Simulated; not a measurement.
Crystal: Ge2Sb2Te5.

```
Te Sb Ge
1.0
     6.83914   -3.06601    0.00000
     6.83914    3.06601    0.00000
    -6.83098    0.00000    6.84761
Te Sb Ge
5 2 2
Direct
  0.59470 0.59470 0.38643
  0.79529 0.79529 0.19611
  0.00832 0.00832 0.00643
  0.20652 0.20652 0.80980
  0.39996 0.39996 0.59712
  0.90171 0.90171 0.58787
  0.11187 0.11187 0.41735
  0.28429 0.28429 0.18783
  0.49734 0.49734 0.01104
```

The cell comes from a database or a generator and needn't be the stable form of this composition.

```yaml
Program: an electronic-structure code
Task: relaxation of cell and atoms
Functional: BLYP
Potentials_or_basis: built-in PAW
Cutoff: "420 eV (not typed: the program's choice for these potentials)"
k_mesh: 5 × 5 × 4
Occupations: fermi-dirac, width 0.05 eV
Spin: no spin polarisation
```

At the start: volume 31.91 Å³/atom.

Where does the relaxation end?

It ends after 19 steps and the volume is 39.90 Å³/atom (+25.1 %); space group Cm (No. 8, to 0.05 Å).

Step by step:
```tsv
step	energy change (eV)	largest force (eV/Å)	volume (Å³)
1	0.0000	0.2374	287.17
2	-0.2465	0.3371	325.64
3	-0.3295	0.2496	319.58
4	-0.4244	0.2212	323.32
5	-0.4714	0.1941	330.12
6	-0.5001	0.1546	336.25
7	-0.5211	0.1910	343.96
8	-0.5381	0.0922	345.63
9	-0.5442	0.1021	343.93
10	-0.5482	0.0563	348.36
11	-0.5505	0.0245	347.82
12	-0.5503	0.0527	350.72
13	-0.5510	0.0086	349.67
14	-0.5669	0.0086	349.67
15	-0.5686	0.0130	353.63
16	-0.5691	0.0148	357.19
17	-0.5691	0.0268	358.06
18	-0.5693	0.0074	359.14
19	-0.5706	0.0074	359.14
```

Final structure:
```yaml
crystal:
  lattice:
    - [7.46377, -3.13972, 0.19034]
    - [7.46377, 3.13972, 0.19034]
    - [-7.26429, 0.00000, 7.47759]
  atoms:
    - { symbol: Te, position: [0.58696, 0.58696, 0.36213] }
    - { symbol: Te, position: [0.80385, 0.80385, 0.22228] }
    - { symbol: Te, position: [0.02713, 0.02713, 0.00568] }
    - { symbol: Te, position: [0.16353, 0.16353, 0.74529] }
    - { symbol: Te, position: [0.36118, 0.36118, 0.56406] }
    - { symbol: Sb, position: [0.91552, 0.91552, 0.59437] }
    - { symbol: Sb, position: [0.10864, 0.10864, 0.42079] }
    - { symbol: Ge, position: [0.27815, 0.27815, 0.21683] }
    - { symbol: Ge, position: [0.55506, 0.55506, 0.06858] }
```

Caveat: the volume moved by over 15 %; the plane-wave basis is chosen anew once the cell has moved, so the energies of steps on either side of that aren't comparable; the PAW data sets come from PBE, with cores solved anew for the run's functional, which leaves a small shift of forces and pressure.

Run time: a run of the BLYP cell relaxation behind this (9 atoms in its input) took 11 min of wall time on 4 threads of Arm Neoverse V1, with a peak memory of 1.5 GiB. Command: `dft run input.yaml --threads 4 --pin off --max-ram 11264MiB --backend cpu --events-out ev --progress --plain --runs-dir out`. The host was shared, and the program was a development build.
